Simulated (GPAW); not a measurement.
Ti3Se:

```
Se Ti
1.0
     3.19745    0.00000    0.00000
    -1.59872    2.76907    0.00000
     0.00000    0.00000    7.94275
Se Ti
1 3
Direct
  0.00000 0.00000 0.00000
  0.66667 0.33333 0.50000
  0.33333 0.66667 0.77290
  0.33333 0.66667 0.22710
```

The cell comes from a database or a generator and needn't be the stable form of this composition.

* Program: GPAW 26.7.0
* Task: relaxation of cell and atoms
* Functional: PBEsol
* Dispersion: D3
* Potentials or basis: PAW data sets generated in the run's folder for this functional
* Cutoff: 600 eV
* Basis: pw
* k mesh: 6 × 6 × 3
* Occupations: fermi-dirac, width 0.05 eV
* Spin: no spin polarisation

At the start: pressure -7.6 GPa; volume 17.58 Å³/atom.

**Question.** Where does the relaxation end?

**Answer.** Over 11 steps the energy falls by 24.0 meV/atom and the volume is 16.41 Å³/atom (-6.6 %); space group P-6m2 (No. 187, to 0.05 Å).

The path:
| step | energy change (eV) | largest force (eV/Å) | pressure (GPa) | volume (Å³) |
| --- | --- | --- | --- | --- |
| 1 | 0.0000 | 0.0964 | -7.61 | 70.32 |
| 2 | -0.0258 | 0.0553 | -6.68 | 69.70 |
| 3 | -0.0921 | 0.2214 | 0.36 | 65.72 |
| 4 | -0.0944 | 0.1688 | -0.13 | 65.93 |
| 5 | -0.0962 | 0.0787 | -0.40 | 66.00 |
| 6 | -0.0966 | 0.0022 | -0.27 | 65.87 |
| 7 | -0.0965 | 0.0112 | -0.07 | 65.76 |
| 8 | -0.0963 | 0.0088 | 0.01 | 65.71 |
| 9 | -0.0962 | 0.0045 | 0.08 | 65.68 |
| 10 | -0.0960 | 0.0013 | 0.14 | 65.65 |
| 11 | -0.0962 | 0.0035 | 0.11 | 65.66 |

Final structure:
```xyz
4
Lattice="3.1219 0.0000 0.0000 -1.5610 2.7037 0.0000 0.0000 0.0000 7.7784" Properties=species:S:1:pos:R:3 pbc="T T T"
Se    0.0000    0.0000    0.0000
Ti    1.5610    0.9012    3.8892
Ti    0.0000    1.8025    6.0021
Ti    0.0000    1.8025    1.7763
```

Caveat: the k mesh is coarse (spacing up to 0.38 Å⁻¹), so the values aren't converged; the real-space grid changes only in steps as the cell moves; pairwise dispersion overbinds metals, which lowers pressure and volume.

Run time: the PBEsol+D3 cell relaxation behind this (4 atoms in its input) needed 4 min of wall time on one thread of Arm Neoverse V2. The host was shared with other jobs.
